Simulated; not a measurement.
**In2Au: vibrations against volume**

This session takes In2Au and sets out to follow the modes with volume.

Program: an electronic-structure code. Level of theory: DFT LDA, scalar-relativistic, plane waves, PAW. These are calculated values, not measurements.

3 further runs of the same task are left out: 3 set aside as unsound or not needed. Runs told in other sessions of the task aren't counted.

## 1. Starting point

It takes space group Fm-3m (No. 225, cubic). Conventional cell: a = 6.468 Å, b = 6.468 Å, c = 6.468 Å, α = 90.00°, β = 90.00°, γ = 90.00°. Around In (site symmetry -43m) lie 4 Au at 2.80 Å. Au (site symmetry m-3m) is surrounded by 8 In at 2.80 Å.

Structure file:

```cif
data_structure
_symmetry_space_group_name_H-M 'Fm-3m'
_symmetry_Int_Tables_number 225
_cell_length_a 6.4683
_cell_length_b 6.4683
_cell_length_c 6.4683
_cell_angle_alpha 90.000
_cell_angle_beta 90.000
_cell_angle_gamma 90.000
_cell_volume 270.63
loop_
_atom_site_label
_atom_site_type_symbol
_atom_site_symmetry_multiplicity
_atom_site_Wyckoff_symbol
_atom_site_fract_x
_atom_site_fract_y
_atom_site_fract_z
_atom_site_occupancy
In1 In 8 c 0.25000 0.75000 0.75000 1
Au1 Au 4 a 0.00000 0.00000 0.00000 1
```

It is the result of an earlier relaxation at this level (volume 22.55 Å³/atom; gap on the mesh: none (metal)).

## 2. The cell at 0.98 of its volume

input.yaml reads:

```yaml
crystal:
  lattice:
    - [0.0, 3.2124586245, 3.2124586245]
    - [3.2124586245, 0.0, 3.2124586245]
    - [3.2124586245, 3.2124586245, 0.0]
  atoms:
    - { symbol: In, position: [0.25, 0.25, 0.25] }
    - { symbol: In, position: [0.75, 0.75, 0.75] }
    - { symbol: Au, position: [0.0, 0.0, 0.0] }
basis:
  ecutwfc: 420
kpoints:
  mp_grid: { grid: [12, 12, 12] }
hamiltonian:
  xc: lda
scf:
  occupations: { method: fermi_dirac, width: 0.15 }
output:
  forces: true
  stress: true
  eigenvalues: true
```

Launch:

```bash
$ dft run input.yaml --threads 1 --pin off --max-ram 3072MiB --backend cpu --events-out ev --progress --plain --runs-dir out
```

The program printed, cut to the lines that bear on the results:

```text
Warning: RAYON_NUM_THREADS=1 ignored (pool sized by the plan → 1); use --threads N
band count auto-derived: 28 (N_el = 45.0; filled up to band 23; 27 by the electrons, moments and atoms)
[...]
Pseudopotentials: kind: paw
Pseudopotential: In, paw, valence charge 13, recommended cutoff 420 eV (normal), In.paw
Pseudopotential: Au, paw, valence charge 19, recommended cutoff 420 eV (normal), Au.paw
Functional definition: SPW92
[...]
Crystal: 3 atoms, lattice volume = 66.304 Å³
Basis set: ecut = 420 eV, 1291 PW (Γ)
Bands: 28, of which v1, the nominal top of the filled ones, is band 23 counted from 1 (22 counted from 0)
Symmetry: 48 space group operations
Space group: Fm-3m (ITA 225), of the structure as read, at distance tolerance 4.0e-5 Å
k-points: 72 of 1728
[...]
SCF iter   1: F=—  HF=-23780.136736 eV  |F-HF|=—  |Δ(HF+E_count)|=         —  Δρ=8.01e-3  dr2=2.40e-2  ethr=1.77e-3  ⟨swp⟩=5.9  Hψ=8121  notcnv=0
[...]
SCF iter   8: F=-23780.129803 eV  HF=-23780.129803 eV  |F-HF|=1.48e-9  |Δ(HF+E_count)|=   2.28e-8  Δρ=1.89e-6  dr2=2.41e-9  ethr=2.22e-10  ⟨swp⟩=4.0  Hψ=6274  notcnv=0
[...]
SCF converged after 8 iterations
Free energy (F): -23780.129803 eV
[...]
E sigma→0 (E₀):  -23780.092243 eV
Entropy (-TS):   -0.075118 eV (-25.039 meV/atom)
Fermi energy:    13.299371 eV
[...]
--- Forces (eV/Å), atoms counted from 1 ---
  atom   1  In     0.00000000     0.00000000    -0.00000000
  atom   2  In    -0.00000000     0.00000000    -0.00000000
  atom   3  Au    -0.00000000     0.00000000     0.00000000
[...]
--- Stress (GPa, compression-positive) ---
        1.660953       0.000000       0.000000
        0.000000       1.660953      -0.000000
        0.000000      -0.000000       1.660953
  P = ⅓ Tr σ = 1.6610 GPa (16.610 kbar)
--- Band table (eV; the first three rows and the last of 72) ---
  k-point 0: bands = ["-93.4586", "-44.7607", "-44.7607", "-44.7607", "-1.6699", "-1.6699", "-1.4988", "-1.4988", "-1.4988", "-1.1876", "-1.1876", "-1.1876", "-0.9601", "-0.9601", "2.8936", "7.4150", "7.4150", "7.4150", "8.3506", "8.3506", "13.5773", "16.4367", "16.4367", "16.4367", [...]
[...]
```

Run time: 6.1 s. Hardware: 1 thread of Arm Neoverse V2, shared host; peak memory 0.38 GiB.

## 3. Phonons at Γ at 0.98 V

input.yaml: that of step 2 with these lines changed.

```diff
@@ -18,4 +18,5 @@
 output:
-  forces: true
-  stress: true
   eigenvalues: true
+phonons:
+  method: dfpt
+  eigenvectors: true
```

Launch:

```bash
$ dft run input.yaml --threads 1 --pin off --max-ram 3072MiB --backend cpu --events-out ev --progress --plain --runs-dir out
```

The program printed, cut to the lines that bear on the results:

```text
Warning: RAYON_NUM_THREADS=1 ignored (pool sized by the plan → 1); use --threads N
band count auto-derived: 28 (N_el = 45.0; filled up to band 23; 27 by the electrons, moments and atoms)
zone centre: on kpoints.mp_grid the ground state, and the responses unless they are solved on pairs of k-points, stand on 163 of the mesh's 1728 k-points, reduced under 8 symmetry operations, with k and −k counted as one. Each operation leaves every solved displacement unchanged or reverses it
[...]
[... 4 set-up lines as earlier in the session ...]
[...]
Crystal: 3 atoms, lattice volume = 66.304 Å³
Basis set: ecut = 420 eV, 1291 PW (Γ), exchange–correlation on 64×64×64 points (8 copies of the dense FFT grid, shifted against one another)
[...]
SCF iter  10: F=-23780.129803 eV  HF=-23780.129803 eV  |F-HF|=3.64e-12  |Δ(HF+E_count)|=  3.64e-12  Δρ=7.50e-8  dr2=2.32e-12  ethr=1.00e-12  ⟨swp⟩=5.5  Hψ=19735  notcnv=0
[...]
SCF converged after 10 iterations
Free energy (F): -23780.129803 eV
[...]
E sigma→0 (E₀):  -23780.092243 eV
Entropy (-TS):   -0.075118 eV (-25.039 meV/atom)
Fermi energy:    13.299362 eV
[...]
--- Band table (eV; the first three rows and the last of 163) ---
[... band rows left out ...]
[...]
--- Phonons (Γ-DFPT): 2 representative perturbations + reference, on 163 of 1728 k-points (Σ response iterations 6) ---
  k mesh reduced under 8 symmetry operations, with k and −k counted as one. Each operation leaves every solved displacement unchanged or reverses it
  ASR residual: 1.951e-4 → 0.000e0 eV/Å²; symmetrization residual: 4.947e-5 eV/Å²
  ASR residual per site (eV/Å²): 6.50e-6 6.50e-6 1.95e-4
  Γ frequencies (cm⁻¹): 0.00 0.00 0.00 125.60 125.60 125.60 132.64 132.64 132.64
  non-analytic LO–TO correction: not included (Born effective charges unavailable; polar crystals: no LO–TO splitting at Γ)
```

It took 79 s on 1 thread of Arm Neoverse V2, shared host; peak memory 1.1 GiB.

Optical levels at the zone centre, without the three acoustic modes (i: imaginary):

| cm⁻¹ | modes |
| --- | --- |
| 126 | 3 |
| 133 | 3 |

## 4. The cell at 1.02 of its volume

input.yaml reads:

```yaml
crystal:
  lattice:
    - [0.0, 3.2555840205, 3.2555840205]
    - [3.2555840205, 0.0, 3.2555840205]
    - [3.2555840205, 3.2555840205, 0.0]
  atoms:
    - { symbol: In, position: [0.25, 0.25, 0.25] }
    - { symbol: In, position: [0.75, 0.75, 0.75] }
    - { symbol: Au, position: [0.0, 0.0, 0.0] }
basis:
  ecutwfc: 420
kpoints:
  mp_grid: { grid: [12, 12, 12] }
hamiltonian:
  xc: lda
scf:
  occupations: { method: fermi_dirac, width: 0.15 }
output:
  forces: true
  stress: true
  eigenvalues: true
```

Launch:

```bash
$ dft run input.yaml --threads 1 --pin off --max-ram 3072MiB --backend cpu --events-out ev --progress --plain --runs-dir out
```

The program printed, cut to the lines that bear on the results:

```text
Warning: RAYON_NUM_THREADS=1 ignored (pool sized by the plan → 1); use --threads N
band count auto-derived: 28 (N_el = 45.0; filled up to band 23; 27 by the electrons, moments and atoms)
[...]
[... 4 set-up lines as earlier in the session ...]
[...]
Crystal: 3 atoms, lattice volume = 69.011 Å³
Basis set: ecut = 420 eV, 1363 PW (Γ)
Bands: 28, of which v1, the nominal top of the filled ones, is band 23 counted from 1 (22 counted from 0)
[... 1 set-up line as earlier in the session ...]
Space group: Fm-3m (ITA 225), of the structure as read, at distance tolerance 4.1e-5 Å
k-points: 72 of 1728
[...]
SCF iter   1: F=—  HF=-23780.136936 eV  |F-HF|=—  |Δ(HF+E_count)|=         —  Δρ=7.94e-3  dr2=2.31e-2  ethr=1.77e-3  ⟨swp⟩=5.8  Hψ=8062  notcnv=0
[...]
SCF iter   6: F=-23780.130401 eV  HF=-23780.130401 eV  |F-HF|=2.88e-9  |Δ(HF+E_count)|=   5.65e-8  Δρ=7.07e-6  dr2=1.95e-8  ethr=2.22e-10  ⟨swp⟩=5.6  Hψ=8651  notcnv=0
[...]
SCF converged after 6 iterations
Free energy (F): -23780.130401 eV
[...]
E sigma→0 (E₀):  -23780.091292 eV
Entropy (-TS):   -0.078218 eV (-26.073 meV/atom)
Fermi energy:    12.562326 eV
[...]
--- Forces (eV/Å), atoms counted from 1 ---
  atom   1  In    -0.00000000    -0.00000000    -0.00000000
  atom   2  In     0.00000000    -0.00000000    -0.00000000
  atom   3  Au    -0.00000000    -0.00000000    -0.00000000
[...]
--- Stress (GPa, compression-positive) ---
       -1.445929       0.000000       0.000000
       -0.000000      -1.445929       0.000000
       -0.000000       0.000000      -1.445929
  P = ⅓ Tr σ = -1.4459 GPa (-14.459 kbar)
--- Band table (eV; the first three rows and the last of 72) ---
[... band rows left out ...]
[...]
```

It took 6.2 s on 1 thread of Arm Neoverse V2, shared host; peak memory 0.38 GiB.

## 5. Phonons at Γ at 1.02 V

input.yaml: that of step 4 with these lines changed.

```diff
@@ -18,4 +18,5 @@
 output:
-  forces: true
-  stress: true
   eigenvalues: true
+phonons:
+  method: dfpt
+  eigenvectors: true
```

Launch:

```bash
$ dft run input.yaml --threads 1 --pin off --max-ram 3072MiB --backend cpu --events-out ev --progress --plain --runs-dir out
```

The program printed, cut to the lines that bear on the results:

```text
Warning: RAYON_NUM_THREADS=1 ignored (pool sized by the plan → 1); use --threads N
band count auto-derived: 28 (N_el = 45.0; filled up to band 23; 27 by the electrons, moments and atoms)
zone centre: on kpoints.mp_grid the ground state, and the responses unless they are solved on pairs of k-points, stand on 163 of the mesh's 1728 k-points, reduced under 8 symmetry operations, with k and −k counted as one. Each operation leaves every solved displacement unchanged or reverses it
[...]
[... 4 set-up lines as earlier in the session ...]
[...]
Crystal: 3 atoms, lattice volume = 69.011 Å³
Basis set: ecut = 420 eV, 1363 PW (Γ), exchange–correlation on 64×64×64 points (8 copies of the dense FFT grid, shifted against one another)
[...]
SCF iter   8: F=-23780.130401 eV  HF=-23780.130401 eV  |F-HF|=3.64e-12  |Δ(HF+E_count)|=  2.55e-11  Δρ=4.58e-8  dr2=5.26e-13  ethr=1.00e-12  ⟨swp⟩=5.7  Hψ=19666  notcnv=0
[...]
SCF converged after 8 iterations
Free energy (F): -23780.130401 eV
[...]
E sigma→0 (E₀):  -23780.091292 eV
Entropy (-TS):   -0.078218 eV (-26.073 meV/atom)
Fermi energy:    12.562322 eV
[...]
--- Band table (eV; the first three rows and the last of 163) ---
[... band rows left out ...]
[...]
--- Phonons (Γ-DFPT): 2 representative perturbations + reference, on 163 of 1728 k-points (Σ response iterations 6) ---
  k mesh reduced under 8 symmetry operations, with k and −k counted as one. Each operation leaves every solved displacement unchanged or reverses it
  ASR residual: 1.924e-4 → 0.000e0 eV/Å²; symmetrization residual: 5.476e-5 eV/Å²
  ASR residual per site (eV/Å²): 5.41e-6 5.41e-6 1.92e-4
  Γ frequencies (cm⁻¹): 0.00 0.00 0.00 115.37 115.37 115.37 120.03 120.03 120.03
  non-analytic LO–TO correction: not included (Born effective charges unavailable; polar crystals: no LO–TO splitting at Γ)
```

Run time: 84 s. Hardware: 1 thread of Arm Neoverse V2, shared host; peak memory 1.2 GiB.

Optical levels at the zone centre, without the three acoustic modes (i: imaginary):

| cm⁻¹ | modes |
| --- | --- |
| 115 | 3 |
| 120 | 3 |

## 6. How the modes move with volume

γ = −d ln ν / d ln V from the cells at 0.98 and 1.02 of the volume, modes matched by rank (crossings can mismatch them); frequencies in cm⁻¹:

| 0.98 V | V | 1.02 V | γ |
| --- | --- | --- | --- |
| 126 | 120 | 115 | 2.12 |
| 133 | 126 | 120 | 2.50 |

The strained cells stand under 1.66 and -1.45 GPa, so B = −dP/d ln V ≈ 78 GPa.

## 7. What came out

```
                           quantity                    value
       optical modes at Γ at 0.98 V          126 to 133 cm⁻¹
       optical modes at Γ at 1.02 V          115 to 120 cm⁻¹
bulk modulus from the two pressures                   78 GPa
          mode Grüneisen parameters  2.12 to 2.50, mean 2.31
```

All real modes stiffen on compression; these are zone-centre modes alone. Spin-orbit coupling is left out for Au. For a metal these values are sensitive to the k mesh.
